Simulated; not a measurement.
**AsH2+ (triplet): wave-function methods side by side at scale of all distances = 1.490, cc-pVDZ**

Aim: climb from Hartree-Fock through coupled cluster and multireference methods for AsH2+ (triplet) at one geometry and basis, and see what each rung misses.

Method: cc-pVDZ, core rule «outside noble gas», up to 14 orbitals frozen; program: unnamed code, Gaussian basis.

To be run: UHF; CCSD(T) on ROHF; CCSD(T) on UHF; BCCD(T) on ROHF; CISD; CCSDT(Q) on ROHF; CCSDT(Q) on UHF; CISDTQ; CASSCF and MRCISD+Q, 4 electrons in 4 orbitals; CASSCF and NEVPT2, 4 electrons in 4 orbitals; CASSCF and MRCISD+Q, 6 electrons in 6 orbitals; CASSCF and NEVPT4(SD), 6 electrons in 6 orbitals; CASSCF and NEVPT2, 6 electrons in 6 orbitals; Full CI.

15 further runs of the same task are left out: 9 that didn't finish, 6 set aside as unsound or not needed.

### Step 1. What is computed

The geometry derives from a PBE0/def2-TZVP stationary point (not a proven minimum). All distances are scaled together. No spin-orbit coupling is included. The filled d shell of As may be among the frozen orbitals whatever the setting's name suggests; the logs give the count.

3 atoms, charge 1, spin multiplicity 3.

Atoms are counted from 1 here; the program's logs count them from 0.

No contacts short enough for the rule that draws bonds.

In the tables R marks a restricted open-shell determinant and U an unrestricted one; 'pair' is the active space of 4 electrons in 4 orbitals; 'valence' is the active space of 6 electrons in 6 orbitals; energies count from the table's Hartree-Fock row.

### Step 2. UHF

Contents of in.yaml:

```yaml
crystal:
  periodic: [false, false, false]
  atoms:
    - {symbol: As, position_ang: [0.000000, -0.028456, 0.000000]}
    - {symbol: H, position_ang: [0.000000, 1.057597, -1.972776]}
    - {symbol: H, position_ang: [0.000000, 1.057597, 1.972776]}
basis:
  gaussian: {orbitals: cc-pVDZ}
total_charge: 1
magnetization: {spin_polarized: true, initial_magnetization: 2}
hamiltonian: {xc: hf}
output: {orbitals: {seedname: orbitals}}
```

Started as:

```console
> dft run in.yaml --threads 1 --pin off --events-out ev --progress --plain --max-ram 2393MiB
```

The log of the run:

```text
Functional definition: HF
  name "HF"
  cite "Fock, Z. Phys. 61, 126 (1930) doi:10.1007/BF01340294"
  parent pbe
  exchange = exact_x
  correlation = 0
413 factors; integrals over basis functions are off by at most 1.4e-3 eV
mean field evaluation 1: about -60811.9461 eV, gradient 5.9e0 eV
mean field evaluation 2: about -60811.9485 eV, gradient 5.9e0 eV
mean field evaluation 4: about -60812.4557 eV, gradient 1.7e0 eV
mean field evaluation 8: about -60813.0496 eV, gradient 3.9e-1 eV
mean field evaluation 16: about -60801.6060 eV, gradient 1.9e1 eV
mean field evaluation 32: about -60812.5741 eV, gradient 4.4e-1 eV
mean field evaluation 64: about -60810.5863 eV, gradient 4.2e0 eV
mean field evaluation 96: about -60812.1898 eV, gradient 2.0e-2 eV
mean field evaluation 128: about -60813.3193 eV, gradient 4.1e-1 eV
mean field evaluation 160: about -60812.8402 eV, gradient 1.2e0 eV
mean field evaluation 192: about -60813.0458 eV, gradient 3.9e-1 eV
mean field -60813.33564891 eV, -2234.8488643381 hartree, gradient 1.1e-5 eV, S^2 2.693769; 3 other end points of the search recorded, 0 dependent functions left out
reference -60813.33564891 eV, -2234.8488643381 hartree; 18, 16 occupied and 19, 21 virtual orbitals, 413 factors
Total energy: -60813.33564891 eV, -2234.8488643381 hartree
```

It took 0.69 s on 1 thread of Intel Xeon 6975P-C, shared host.

From the report: ⟨S²⟩ of the determinant 2.694 (pure triplet: 2.00). The determinant is far from a pure spin state, so its energy mixes those of several spin states (harmless only where they are near-degenerate, as at dissociation).

### Step 3. CCSD(T) on ROHF

in.yaml, as its differences from that of step 2:

```diff
@@ -9,4 +9,3 @@
 total_charge: 1
-magnetization: {spin_polarized: true, initial_magnetization: 2}
-hamiltonian: {xc: hf}
-output: {orbitals: {seedname: orbitals}}
+magnetization: {spin_polarized: false, initial_magnetization: 2}
+correlation: {method: ccsd_t, electrons: outside_noble_gas}
```

Same command.

The log of the run, shortened:

```text
Functional definition: HF
  name "HF"
  cite "Fock, Z. Phys. 61, 126 (1930) doi:10.1007/BF01340294"
  parent pbe
[...]
413 factors; integrals over basis functions are off by at most 1.4e-3 eV
[...]
mean field -60812.46499812 eV, -2234.8168685117 hartree, gradient 2.2e-6 eV, S^2 2.000000; 16 other end points of the search recorded, 0 dependent functions left out
[...]
determinant -60812.46499812 eV, -2234.8168685117 hartree, with singles and doubles -60815.85039360 eV, -2234.9412795010 hartree
determinant -60812.25639202 eV, -2234.8092023789 hartree, with singles and doubles -60815.88461364 eV, -2234.9425370640 hartree
determinant -60812.25629899 eV, -2234.8091989600 hartree, with singles and doubles -60815.88468743 eV, -2234.9425397759 hartree
determinant -60811.43089605 eV, -2234.7788659614 hartree, with singles and doubles -60814.56821547 eV, -2234.8941603238 hartree
[...]
determinant -60812.46499812 eV, -2234.8168685117 hartree, with singles and doubles -60815.88153858 eV, -2234.9424240577 hartree
determinant -60812.25639202 eV, -2234.8092023789 hartree, with singles and doubles -60815.88508798 eV, -2234.9425544957 hartree
determinant -60812.25629899 eV, -2234.8091989600 hartree, with singles and doubles -60815.88554806 eV, -2234.9425714033 hartree
[...]
unrestricted determinant -60813.33564891 eV, -2234.8488643381 hartree, S^2 2.6938
14 core orbitals not correlated: weight in the atoms' cores, before any rotation towards them, 1.000 or more for the frozen orbitals, at most 0.000 for the correlated occupied ones
reference -60812.25639202 eV, -2234.8092023788 hartree; 4, 2 occupied and 19, 21 virtual orbitals, 413 factors
second order -2.56637821 eV of doubles, -0.10141513 eV of singles
cycle   1  -3.62869877 eV  change   -2.8e-6 eV  update   3.8e-6
perturbative correction -0.18555638 eV, -0.0068190712 hartree
Total energy: -60816.07064717 eV, -2234.9493736703 hartree
```

Run time: 3.7 s. Hardware: 1 thread of Intel Xeon 6975P-C, shared host.

From the report: correlation -3.8143 eV; T1 0.032; largest double amplitude 0.21.

### Step 4. CCSD(T) on UHF

in.yaml, as its differences from that of step 3:

```diff
@@ -9,3 +9,3 @@
 total_charge: 1
-magnetization: {spin_polarized: false, initial_magnetization: 2}
+magnetization: {spin_polarized: true, initial_magnetization: 2}
 correlation: {method: ccsd_t, electrons: outside_noble_gas}
```

Same command.

The log of the run, shortened:

```text
Functional definition: HF
  name "HF"
  cite "Fock, Z. Phys. 61, 126 (1930) doi:10.1007/BF01340294"
  parent pbe
[...]
413 factors; integrals over basis functions are off by at most 1.4e-3 eV
[...]
mean field -60813.33564891 eV, -2234.8488643381 hartree, gradient 2.1e-6 eV, S^2 2.693769; 33 other end points of the search recorded, 0 dependent functions left out
determinant -60813.33564891 eV, -2234.8488643381 hartree, with singles and doubles -60815.75158678 eV, -2234.9376484172 hartree
determinant -60813.05926769 eV, -2234.8387075156 hartree, with singles and doubles -60815.90205789 eV, -2234.9431781285 hartree
determinant -60812.57116779 eV, -2234.8207701749 hartree, with singles and doubles -60814.75720478 eV, -2234.9011055526 hartree
determinant -60812.18977092 eV, -2234.8067540987 hartree, with singles and doubles -60814.62921590 eV, -2234.8964020481 hartree
[...]
determinant -60813.05926769 eV, -2234.8387075156 hartree, with singles and doubles -60815.93610453 eV, -2234.9444293194 hartree
determinant -60812.79335784 eV, -2234.8289355087 hartree, with singles and doubles -60815.86526840 eV, -2234.9418261395 hartree
14 core orbitals not correlated: weight in the atoms' cores, before any rotation towards them, 1.000 or more for the frozen orbitals, at most 0.000 for the correlated occupied ones
reference -60813.33564891 eV, -2234.8488643381 hartree; 4, 2 occupied and 19, 21 virtual orbitals, 413 factors
second order -1.47827156 eV of doubles, -0.00000000 eV of singles
cycle   1  -2.45379853 eV  change   -3.6e-6 eV  update   7.0e-6
[...]
cycle   6  -2.45381975 eV  change   -2.4e-6 eV  update   1.0e-6
perturbative correction -0.12034123 eV, -0.0044224587 hartree
WARN: the results are in doubt because among natural orbitals full CI differs from the method by -0.183 eV
Total energy: -60815.90980989 eV, -2234.9434630091 hartree
In doubt: among natural orbitals full CI differs from the method by -0.183 eV
```

It took 3.9 s on 1 thread of Intel Xeon 6975P-C, shared host.

From the report: ⟨S²⟩ of the determinant 2.694 (pure triplet: 2.00); correlation -2.5742 eV; T1 0.110; largest double amplitude 0.20. The determinant is far from a pure spin state, so its energy mixes those of several spin states (harmless only where they are near-degenerate, as at dissociation). Mind the lines of doubt at the end of the log.

### Step 5. BCCD(T) on ROHF

in.yaml, as its differences from that of step 4:

```diff
@@ -9,3 +9,3 @@
 total_charge: 1
-magnetization: {spin_polarized: true, initial_magnetization: 2}
-correlation: {method: ccsd_t, electrons: outside_noble_gas}
+magnetization: {spin_polarized: false, initial_magnetization: 2}
+correlation: {method: bccd_t, electrons: outside_noble_gas}
```

Same command.

The log of the run, shortened:

```text
Functional definition: HF
  name "HF"
  cite "Fock, Z. Phys. 61, 126 (1930) doi:10.1007/BF01340294"
  parent pbe
[...]
413 factors; integrals over basis functions are off by at most 1.4e-3 eV
[...]
mean field -60812.46499812 eV, -2234.8168685117 hartree, gradient 2.2e-6 eV, S^2 2.000000; 16 other end points of the search recorded, 0 dependent functions left out
[...]
determinant -60812.46499812 eV, -2234.8168685117 hartree, with singles and doubles -60815.85039360 eV, -2234.9412795010 hartree
determinant -60812.25639202 eV, -2234.8092023789 hartree, with singles and doubles -60815.88461364 eV, -2234.9425370640 hartree
determinant -60812.25629899 eV, -2234.8091989600 hartree, with singles and doubles -60815.88468743 eV, -2234.9425397759 hartree
determinant -60811.43089605 eV, -2234.7788659614 hartree, with singles and doubles -60814.56821547 eV, -2234.8941603238 hartree
[...]
determinant -60812.46499812 eV, -2234.8168685117 hartree, with singles and doubles -60815.88153858 eV, -2234.9424240577 hartree
determinant -60812.25639202 eV, -2234.8092023789 hartree, with singles and doubles -60815.88508798 eV, -2234.9425544957 hartree
determinant -60812.25629899 eV, -2234.8091989600 hartree, with singles and doubles -60815.88554806 eV, -2234.9425714033 hartree
[...]
unrestricted determinant -60813.33564891 eV, -2234.8488643381 hartree, S^2 2.6938
14 core orbitals not correlated: weight in the atoms' cores, before any rotation towards them, 1.000 or more for the frozen orbitals, at most 0.000 for the correlated occupied ones
reference -60812.25639202 eV, -2234.8092023788 hartree; 4, 2 occupied and 19, 21 virtual orbitals, 413 factors
second order -2.56637821 eV of doubles, -0.10141513 eV of singles
cycle   1  -3.63969524 eV  change   -1.1e-2 eV  update   8.0e-3
[...]
cycle  13  -3.63545690 eV  change    1.2e-6 eV  update   4.4e-6
perturbative correction -0.18174056 eV, -0.0066788423 hartree
Total energy: -60816.07358948 eV, -2234.9494817982 hartree
```

It took 3.9 s on 1 thread of Intel Xeon 6975P-C, shared host.

From the report: correlation -3.8172 eV; largest double amplitude 0.20.

### Step 6. CISD

in.yaml, as its differences from that of step 5:

```diff
@@ -10,2 +10,2 @@
 magnetization: {spin_polarized: false, initial_magnetization: 2}
-correlation: {method: bccd_t, electrons: outside_noble_gas}
+correlation: {active_space: {ras: {orbitals: [2, 2, 19], electrons: 6, max_holes: 2, max_particles: 2}, fixed_orbitals: true}}
```

Same command.

The log of the run:

```text
Functional definition: HF
  name "HF"
  cite "Fock, Z. Phys. 61, 126 (1930) doi:10.1007/BF01340294"
  parent pbe
  exchange = exact_x
  correlation = 0
413 factors; integrals over basis functions are off by at most 1.4e-3 eV
mean field evaluation 1: about -60811.9314 eV, gradient 6.4e0 eV
mean field evaluation 2: about -60811.9333 eV, gradient 6.4e0 eV
mean field evaluation 4: about -60812.2509 eV, gradient 6.6e-1 eV
mean field evaluation 8: about -60812.2564 eV, gradient 7.4e-4 eV
mean field evaluation 16: about -60812.4650 eV, gradient 3.2e-4 eV
mean field evaluation 32: about -60812.2830 eV, gradient 3.5e0 eV
mean field -60812.46499812 eV, -2234.8168685117 hartree, gradient 2.2e-6 eV, S^2 2.000000; 9 other end points of the search recorded, 0 dependent functions left out
reference -60812.46499812 eV, -2234.8168685117 hartree; 18, 16 occupied and 19, 21 virtual orbitals, 413 factors
state -60815.74215372 eV, -2234.9373017585 hartree
Total energy: -60815.74215372 eV, -2234.9373017585 hartree
```

Wall time 0.75 s (1 thread of Intel Xeon 6975P-C, shared host).

From the report: 7,532 determinants.

### Step 7. CCSDT(Q) on ROHF

in.yaml, as its differences from that of step 6:

```diff
@@ -10,2 +10,2 @@
 magnetization: {spin_polarized: false, initial_magnetization: 2}
-correlation: {active_space: {ras: {orbitals: [2, 2, 19], electrons: 6, max_holes: 2, max_particles: 2}, fixed_orbitals: true}}
+correlation: {method: ccsdt_q, electrons: outside_noble_gas}
```

Same command.

The log of the run, shortened:

```text
Functional definition: HF
  name "HF"
  cite "Fock, Z. Phys. 61, 126 (1930) doi:10.1007/BF01340294"
  parent pbe
[...]
684 factors; integrals over basis functions are off by at most 9.6e-8 eV
[...]
mean field -60812.46502115 eV, -2234.8168693581 hartree, gradient 2.8e-6 eV, S^2 2.000000; 16 other end points of the search recorded, 0 dependent functions left out
[...]
determinant -60812.46502115 eV, -2234.8168693581 hartree, with singles and doubles -60815.85041515 eV, -2234.9412802930 hartree
determinant -60812.25639842 eV, -2234.8092026141 hartree, with singles and doubles -60815.88463812 eV, -2234.9425379639 hartree
determinant -60812.25630571 eV, -2234.8091992071 hartree, with singles and doubles -60815.88471488 eV, -2234.9425407846 hartree
determinant -60811.43092594 eV, -2234.7788670600 hartree, with singles and doubles -60814.56825289 eV, -2234.8941616989 hartree
[...]
determinant -60812.46502115 eV, -2234.8168693581 hartree, with singles and doubles -60815.88156215 eV, -2234.9424249239 hartree
determinant -60812.25639842 eV, -2234.8092026141 hartree, with singles and doubles -60815.88511205 eV, -2234.9425553804 hartree
determinant -60812.25630571 eV, -2234.8091992071 hartree, with singles and doubles -60815.88557220 eV, -2234.9425722904 hartree
unrestricted determinant -60813.33567996 eV, -2234.8488654791 hartree, S^2 2.6938
14 core orbitals not correlated: weight in the atoms' cores, before any rotation towards them, 1.000 or more for the frozen orbitals, at most 0.000 for the correlated occupied ones
reference -60812.25639842 eV, -2234.8092026141 hartree; 4, 2 occupied and 19, 21 virtual orbitals, 684 factors
second order -2.56643167 eV of doubles, -0.10141855 eV of singles
cycle   1  -3.20324219 eV  change   -5.3e-1 eV  update   9.8e-2
[...]
cycle  20  -3.88663232 eV  change   -3.0e-8 eV  update   5.9e-7
perturbative correction -0.00885578 eV, -0.0003254441 hartree
Total energy: -60816.15188652 eV, -2234.9523591615 hartree
```

Wall time 6.5 s (1 thread of Intel Xeon 6975P-C, shared host).

From the report: correlation -3.8955 eV; T1 0.036; largest double amplitude 0.24.

### Step 8. CCSDT(Q) on UHF

in.yaml, as its differences from that of step 7:

```diff
@@ -9,3 +9,3 @@
 total_charge: 1
-magnetization: {spin_polarized: false, initial_magnetization: 2}
+magnetization: {spin_polarized: true, initial_magnetization: 2}
 correlation: {method: ccsdt_q, electrons: outside_noble_gas}
```

Same command.

The log of the run, shortened:

```text
Functional definition: HF
  name "HF"
  cite "Fock, Z. Phys. 61, 126 (1930) doi:10.1007/BF01340294"
  parent pbe
[...]
684 factors; integrals over basis functions are off by at most 9.6e-8 eV
[...]
mean field -60813.33567996 eV, -2234.8488654791 hartree, gradient 2.4e-6 eV, S^2 2.693773; 29 other end points of the search recorded, 0 dependent functions left out
determinant -60813.33567996 eV, -2234.8488654791 hartree, with singles and doubles -60815.75160999 eV, -2234.9376492703 hartree
determinant -60813.05929966 eV, -2234.8387086905 hartree, with singles and doubles -60815.90208431 eV, -2234.9431790995 hartree
determinant -60812.57121535 eV, -2234.8207719228 hartree, with singles and doubles -60814.75723947 eV, -2234.9011068276 hartree
determinant -60812.18981484 eV, -2234.8067557125 hartree, with singles and doubles -60814.62924755 eV, -2234.8964032113 hartree
[...]
determinant -60813.33567996 eV, -2234.8488654791 hartree, with singles and doubles -60815.78946964 eV, -2234.9390405868 hartree
determinant -60813.05929966 eV, -2234.8387086905 hartree, with singles and doubles -60815.93612988 eV, -2234.9444302510 hartree
determinant -60812.79337766 eV, -2234.8289362370 hartree, with singles and doubles -60815.86529266 eV, -2234.9418270312 hartree
14 core orbitals not correlated: weight in the atoms' cores, before any rotation towards them, 1.000 or more for the frozen orbitals, at most 0.000 for the correlated occupied ones
reference -60813.33567996 eV, -2234.8488654791 hartree; 4, 2 occupied and 19, 21 virtual orbitals, 684 factors
second order -1.47827699 eV of doubles, -0.00000000 eV of singles
cycle   1  -1.84711485 eV  change   -3.7e-1 eV  update   6.8e-2
[...]
cycle  37  -2.77797874 eV  change    3.9e-7 eV  update   3.0e-7
perturbative correction -0.02764518 eV, -0.0010159418 hartree
Total energy: -60816.14130389 eV, -2234.9519702567 hartree
```

Wall time 7 s (1 thread of Intel Xeon 6975P-C, shared host).

From the report: ⟨S²⟩ of the determinant 2.694 (pure triplet: 2.00); correlation -2.8056 eV; T1 0.169; largest double amplitude 0.32. The determinant is far from a pure spin state, so its energy mixes those of several spin states (harmless only where they are near-degenerate, as at dissociation).

### Step 9. CISDTQ

in.yaml, as its differences from that of step 8:

```diff
@@ -9,3 +9,3 @@
 total_charge: 1
-magnetization: {spin_polarized: true, initial_magnetization: 2}
-correlation: {method: ccsdt_q, electrons: outside_noble_gas}
+magnetization: {spin_polarized: false, initial_magnetization: 2}
+correlation: {active_space: {ras: {orbitals: [2, 2, 19], electrons: 6, max_holes: 4, max_particles: 4}, fixed_orbitals: true}}
```

Launched as before.

The log of the run:

```text
Functional definition: HF
  name "HF"
  cite "Fock, Z. Phys. 61, 126 (1930) doi:10.1007/BF01340294"
  parent pbe
  exchange = exact_x
  correlation = 0
413 factors; integrals over basis functions are off by at most 1.4e-3 eV
mean field evaluation 1: about -60811.9314 eV, gradient 6.4e0 eV
mean field evaluation 2: about -60811.9333 eV, gradient 6.4e0 eV
mean field evaluation 4: about -60812.2509 eV, gradient 6.6e-1 eV
mean field evaluation 8: about -60812.2564 eV, gradient 7.4e-4 eV
mean field evaluation 16: about -60812.4650 eV, gradient 3.2e-4 eV
mean field evaluation 32: about -60812.2830 eV, gradient 3.5e0 eV
mean field -60812.46499812 eV, -2234.8168685117 hartree, gradient 2.2e-6 eV, S^2 2.000000; 9 other end points of the search recorded, 0 dependent functions left out
reference -60812.46499812 eV, -2234.8168685117 hartree; 18, 16 occupied and 19, 21 virtual orbitals, 413 factors
state -60816.14981310 eV, -2234.9522829645 hartree
Total energy: -60816.14981310 eV, -2234.9522829645 hartree
```

Wall time 2.3 s (1 thread of Intel Xeon 6975P-C, shared host).

From the report: 434,222 determinants.

### Step 10. CASSCF and MRCISD+Q, 4 electrons in 4 orbitals

in.yaml, as its differences from that of step 9:

```diff
@@ -10,2 +10,2 @@
 magnetization: {spin_polarized: false, initial_magnetization: 2}
-correlation: {active_space: {ras: {orbitals: [2, 2, 19], electrons: 6, max_holes: 4, max_particles: 4}, fixed_orbitals: true}}
+correlation: {method: fic_mrcisd_q, electrons: outside_noble_gas, active_space: {window: {electrons: 4, orbitals: 4}}}
```

The command is unchanged.

The log of the run, shortened:

```text
Functional definition: HF
  name "HF"
  cite "Fock, Z. Phys. 61, 126 (1930) doi:10.1007/BF01340294"
  parent pbe
[...]
413 factors; integrals over basis functions are off by at most 1.4e-3 eV
[...]
mean field -60812.46499812 eV, -2234.8168685117 hartree, gradient 2.2e-6 eV, S^2 2.000000; 9 other end points of the search recorded, 0 dependent functions left out
reference -60812.25639202 eV, -2234.8092023788 hartree; 18, 16 occupied and 19, 21 virtual orbitals, 413 factors
state -60813.71521544 eV, -2234.8628131507 hartree
contracted CI cycle   1: correlation 0.00000000 eV, 0.0000000000 hartree, residual 8.90e0 eV
contracted CI cycle   2: correlation -1.91291777 eV, -0.0702984314 hartree, residual 1.62e0 eV
contracted CI cycle   3: correlation -1.99535404 eV, -0.0733279086 hartree, residual 6.26e-1 eV
contracted CI cycle   4: correlation -2.01014895 eV, -0.0738716115 hartree, residual 3.11e-1 eV
contracted CI cycle   5: correlation -2.01395327 eV, -0.0740114176 hartree, residual 1.72e-1 eV
contracted CI cycle   6: correlation -2.01503222 eV, -0.0740510684 hartree, residual 8.62e-2 eV
contracted CI cycle   7: correlation -2.01523697 eV, -0.0740585927 hartree, residual 3.25e-2 eV
contracted CI cycle   8: correlation -2.01527259 eV, -0.0740599016 hartree, residual 1.57e-2 eV
contracted CI cycle   9: correlation -2.01528283 eV, -0.0740602781 hartree, residual 8.15e-3 eV
contracted CI cycle  10: correlation -2.01528489 eV, -0.0740603537 hartree, residual 3.09e-3 eV
contracted CI cycle  11: correlation -2.01528515 eV, -0.0740603634 hartree, residual 1.05e-3 eV
contracted CI cycle  12: correlation -2.01528518 eV, -0.0740603645 hartree, residual 3.62e-4 eV
state -60813.71521544 eV, -2234.8628131507 hartree; corrected -60815.87725973 eV, -2234.9422668127 hartree
Total energy: -60815.87725973 eV, -2234.9422668127 hartree
```

It took 1.4 s on 1 thread of Intel Xeon 6975P-C, shared host.

From the report: 18 determinants; active occupations 1.79, 1.00, 1.00, 0.21.

(Continued in part 2 of 2.)
